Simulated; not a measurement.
# F2GeH6O8Si2: a spread of methods and bases, part 2 of 2

Gaussian basis; the settings change from run to run. The steps go on from the part before.

### Step 8. wB97/6-31G

This run has charge -1, multiplicity 2, restricted open-shell orbitals, coordinates scaled by 0.96.

Input file in.yaml:

```yaml
crystal:
  periodic: [false, false, false]
  atoms:
    - {symbol: O, position_ang: [-1.026587, -1.061103, -3.168894]}
    - {symbol: Si, position_ang: [-0.353640, -0.721469, -1.808396]}
    - {symbol: O, position_ang: [1.168395, -1.020099, -1.922087]}
    - {symbol: O, position_ang: [-1.070633, -1.574590, -0.685829]}
    - {symbol: O, position_ang: [-0.581688, 0.772986, -1.392726]}
    - {symbol: Ge, position_ang: [-1.210225, 1.568566, -0.082532]}
    - {symbol: F, position_ang: [-2.831982, 1.377068, 0.001092]}
    - {symbol: F, position_ang: [-0.948882, 3.167722, -0.302050]}
    - {symbol: O, position_ang: [-0.550076, 1.099145, 1.362736]}
    - {symbol: Si, position_ang: [0.745807, 0.333512, 1.804294]}
    - {symbol: O, position_ang: [0.484985, 0.039819, 3.315113]}
    - {symbol: O, position_ang: [0.981918, -0.944225, 0.931689]}
    - {symbol: O, position_ang: [2.044252, 1.162130, 1.546875]}
    - {symbol: H, position_ang: [-0.512837, -0.996965, -3.929049]}
    - {symbol: H, position_ang: [1.649505, -0.907904, -1.139482]}
    - {symbol: H, position_ang: [-1.523735, -2.327024, -0.960719]}
    - {symbol: H, position_ang: [1.108584, -0.471931, 3.757014]}
    - {symbol: H, position_ang: [0.230410, -1.439780, 0.702437]}
    - {symbol: H, position_ang: [2.156303, 1.939823, 2.024660]}
basis:
  gaussian: {orbitals: 6-31G}
total_charge: -1
magnetization: {spin_polarized: false, initial_magnetization: 1}
hamiltonian: {xc: {name: wB97}}
```

Started as:

```bash
> dft run in.yaml --threads 11 --pin off --events-out ev --progress --plain --max-ram 174080MiB --backend cpu
```

The program printed:

```text
Functional definition: wB97
  name "wB97"
  cite "Chai & Head-Gordon, J. Chem. Phys. 128, 084106 (2008) doi:10.1063/1.2834918"
  cite "Becke, J. Chem. Phys. 107, 8554 (1997) doi:10.1063/1.475007"
  parameter omega = 0.4/bohr
  parameter cx1 = 1.13116
  parameter cx2 = -2.74915
  parameter cx3 = 12.0900
  parameter cx4 = -5.71642
  parameter css1 = -2.55352
  parameter css2 = 11.8926
  parameter css3 = -26.9452
  parameter css4 = 17.0927
  parameter cos1 = 3.99051
  parameter cos2 = -17.0066
  parameter cos3 = 1.07292
  parameter cos4 = 8.88211
  # The coefficients of nought are those of the uniform gas.
  exchange = spin_sum(e_x_unif_sr(omega)*poly(b97_u_x, 1, cx1, cx2, cx3, cx4)) + exact_x_lr(omega)
  correlation = spin_sum(e_c_pw_same_spin*poly(b97_u_same, 1, css1, css2, css3, css4))
      + integral(e_c_pw_opposite_spin*poly(b97_u_opposite, 1, cos1, cos2, cos3, cos4))
1970 factors; their error is unknown
698 factors; integrals over basis functions are off by at most 1.1e-5 eV
mean field evaluation 1: about -94151.9833 eV, gradient 9.8e1 eV
mean field evaluation 2: about -94156.1908 eV, gradient 9.1e1 eV
mean field evaluation 4: about -94168.7593 eV, gradient 3.1e0 eV
mean field evaluation 8: about -94168.7787 eV, gradient 1.4e-1 eV
mean field evaluation 16: about -94168.6292 eV, gradient 6.2e-4 eV
mean field -94168.62917568 eV, -3460.6332924168 hartree, gradient 1.7e-5 eV, S^2 0.750000; 0 other end points of the search recorded, 0 dependent functions left out
reference -94168.62916289 eV, -3460.6332919467 hartree; 75, 74 occupied and 82, 83 virtual orbitals, 1970 factors
Total energy: -94168.62916289 eV, -3460.6332919467 hartree
```

It took 7 s on 11 threads of AMD EPYC 7R13, shared host; peak memory 1 GiB.

### Step 9. wPBEh/cc-pVTZ-DK

Input file in.yaml:

```yaml
crystal:
  periodic: [false, false, false]
  atoms:
    - {symbol: O, position_ang: [-1.069361, -1.105316, -3.300931]}
    - {symbol: Si, position_ang: [-0.368375, -0.751530, -1.883746]}
    - {symbol: O, position_ang: [1.217078, -1.062603, -2.002174]}
    - {symbol: O, position_ang: [-1.115242, -1.640198, -0.714405]}
    - {symbol: O, position_ang: [-0.605925, 0.805193, -1.450756]}
    - {symbol: Ge, position_ang: [-1.260651, 1.633923, -0.085970]}
    - {symbol: F, position_ang: [-2.949982, 1.434446, 0.001137]}
    - {symbol: F, position_ang: [-0.988419, 3.299711, -0.314635]}
    - {symbol: O, position_ang: [-0.572995, 1.144943, 1.419517]}
    - {symbol: Si, position_ang: [0.776882, 0.347408, 1.879473]}
    - {symbol: O, position_ang: [0.505192, 0.041478, 3.453242]}
    - {symbol: O, position_ang: [1.022831, -0.983568, 0.970510]}
    - {symbol: O, position_ang: [2.129430, 1.210552, 1.611328]}
    - {symbol: H, position_ang: [-0.534206, -1.038505, -4.092759]}
    - {symbol: H, position_ang: [1.718234, -0.945733, -1.186960]}
    - {symbol: H, position_ang: [-1.587224, -2.423984, -1.000749]}
    - {symbol: H, position_ang: [1.154775, -0.491595, 3.913556]}
    - {symbol: H, position_ang: [0.240011, -1.499771, 0.731705]}
    - {symbol: H, position_ang: [2.246149, 2.020648, 2.109021]}
basis:
  gaussian: {orbitals: cc-pVTZ-DK}
hamiltonian: {xc: {name: wPBEh}}
```

Started as:

```bash
> dft run in.yaml --threads 11 --pin off --events-out ev --progress --plain --max-ram 174080MiB --backend cuda --devices 0, --max-vram 75GiB
```

The program printed:

```text
Functional definition: wPBEh
  name "wPBEh"
  cite "Heyd, Scuseria & Ernzerhof, J. Chem. Phys. 118, 8207 (2003) doi:10.1063/1.1564060"
  cite "Krukau, Vydrov, Izmaylov & Scuseria, J. Chem. Phys. 125, 224106 (2006) doi:10.1063/1.2404663"
  cite "Heyd & Scuseria, J. Chem. Phys. 120, 7274 (2004) doi:10.1063/1.1668634"
  cite "Ernzerhof & Perdew, J. Chem. Phys. 109, 3313 (1998) doi:10.1063/1.476928"
  cite "Perdew, Burke & Ernzerhof, Phys. Rev. Lett. 77, 3865 (1996) doi:10.1103/PhysRevLett.77.3865"
  parent pbe
  parameter a = 0.25
  parameter omega = 0.11/bohr
  exchange = wpbe_x - a*pbe_x_sr(omega) + a*exact_x_sr(omega)
  correlation = pbe_c
2976 factors; their error is unknown
168 factors; integrals over basis functions are off by at most 2.4e-7 eV
mean field evaluation 1: about -94785.6160 eV, gradient 1.4e2 eV
mean field evaluation 2: about -94747.2991 eV, gradient 2.1e2 eV
mean field evaluation 4: about -94815.1038 eV, gradient 6.7e0 eV
mean field evaluation 8: about -94815.1653 eV, gradient 1.6e-1 eV
mean field evaluation 16: about -94815.4731 eV, gradient 5.1e-4 eV
mean field -94815.47310563 eV, -3484.4043683960 hartree, gradient 4.5e-5 eV, S^2 0.000000; 0 other end points of the search recorded, 0 dependent functions left out
reference -94815.47316262 eV, -3484.4043704903 hartree; 74, 74 occupied and 421, 421 virtual orbitals, 2976 factors
Total energy: -94815.47316262 eV, -3484.4043704903 hartree
Relativity: scalar
```

Wall time 3.9 s (1 × H100 with 11 threads of AMD EPYC 7R13, shared host); peak host memory 1.3 GiB.

### Step 10. HF/aug-cc-pVTZ

Options: a point charge of 0.50 e beside it, high accuracy.

in.yaml: that of step 9 with these lines changed.

```diff
@@ -23,3 +23,4 @@
 basis:
-  gaussian: {orbitals: cc-pVTZ-DK}
-hamiltonian: {xc: {name: wPBEh}}
+  gaussian: {orbitals: aug-cc-pVTZ, point_charges: [{charge: 0.50, position_ang: [5.186, 0.673, 0.547]}]}
+hamiltonian: {xc: {name: HF}}
+accuracy: high
```

Launched as before.

The program printed:

```text
Functional definition: HF
  name "HF"
  cite "Fock, Z. Phys. 61, 126 (1930) doi:10.1007/BF01340294"
  parent pbe
  exchange = exact_x
  correlation = 0
11655 factors; integrals over basis functions are off by at most 2.1e-8 eV
mean field evaluation 1: about -94016.1052 eV, gradient 9.4e1 eV
mean field evaluation 2: about -94016.6755 eV, gradient 9.4e1 eV
mean field evaluation 4: about -94030.3241 eV, gradient 4.9e0 eV
mean field evaluation 8: about -94030.4320 eV, gradient 4.1e-1 eV
mean field evaluation 16: about -94030.4330 eV, gradient 8.7e-9 eV
mean field -94030.43298442 eV, -3455.5546760610 hartree, gradient 2.8e-8 eV, S^2 0.000000; 0 other end points of the search recorded, 0 dependent functions left out
reference -94030.43298442 eV, -3455.5546760610 hartree; 74, 74 occupied and 683, 683 virtual orbitals, 11655 factors
Total energy: -94030.43298442 eV, -3455.5546760610 hartree
```

Run time: 15 s. Hardware: 1 × H100 with 11 threads of AMD EPYC 7R13, shared host; peak host memory 3.5 GiB.

### Step 11. The runs in one table

```tsv
level	charge	multiplicity	geometry	functions	energy (eV)	time
BHLYP/aug-pcseg-2	0	1	relaxed	757	-94199.602	4.3 s
r2SCAN50/def2-mTZVPP	1	2	relaxed	360	-94175.546	15 s
PBE/ANO-RCC-VTZP	0	1	relaxed	495	-94813.401	4.2 s
r2SCAN50/STO-3G	0	1	relaxed	92	-93039.386	5.5 s
HSE06/aug-cc-pVDZ	0	3	relaxed	374	-94153.590	18 s
RPBE/def2-TZVPD	-1	2	relaxed	594	-94200.011	15 s
wB97/6-31G	-1	2	scaled	157	-94168.629	7 s
wPBEh/cc-pVTZ-DK	0	1	relaxed	495	-94815.473	3.9 s
HF/aug-cc-pVTZ	0	1	relaxed, point charge	757	-94030.433	15 s
```

### Step 12. Summary of results

What follows sums up all 2 parts.

| quantity | value |
| --- | --- |
| runs | 9 |
| quickest | wPBEh/cc-pVTZ-DK, 3.9 s |
| slowest | HSE06/aug-cc-pVDZ, 18 s |
| spread of total energies, same state and geometry | 1776.1 eV |
| dipole, same state and geometry | 1.93 to 3.22 D |

HSE06/aug-cc-pVDZ took 4 times as long as wPBEh/cc-pVTZ-DK. The jobs differ in tasks and options as well as level. Total energies at one charge and spin differ by 1776 eV between levels, so only differences within one level mean anything. Some of these runs are scalar-relativistic and others not, which shifts the totals of all-electron atoms past neon by eV; core potentials, where a basis has them, take the core out of the total altogether. At the PBE0-D4/def2-TZVP geometry and in the same state, runs without warnings or point charges leave forces up to 2.46 eV/Å (r2SCAN50/STO-3G).
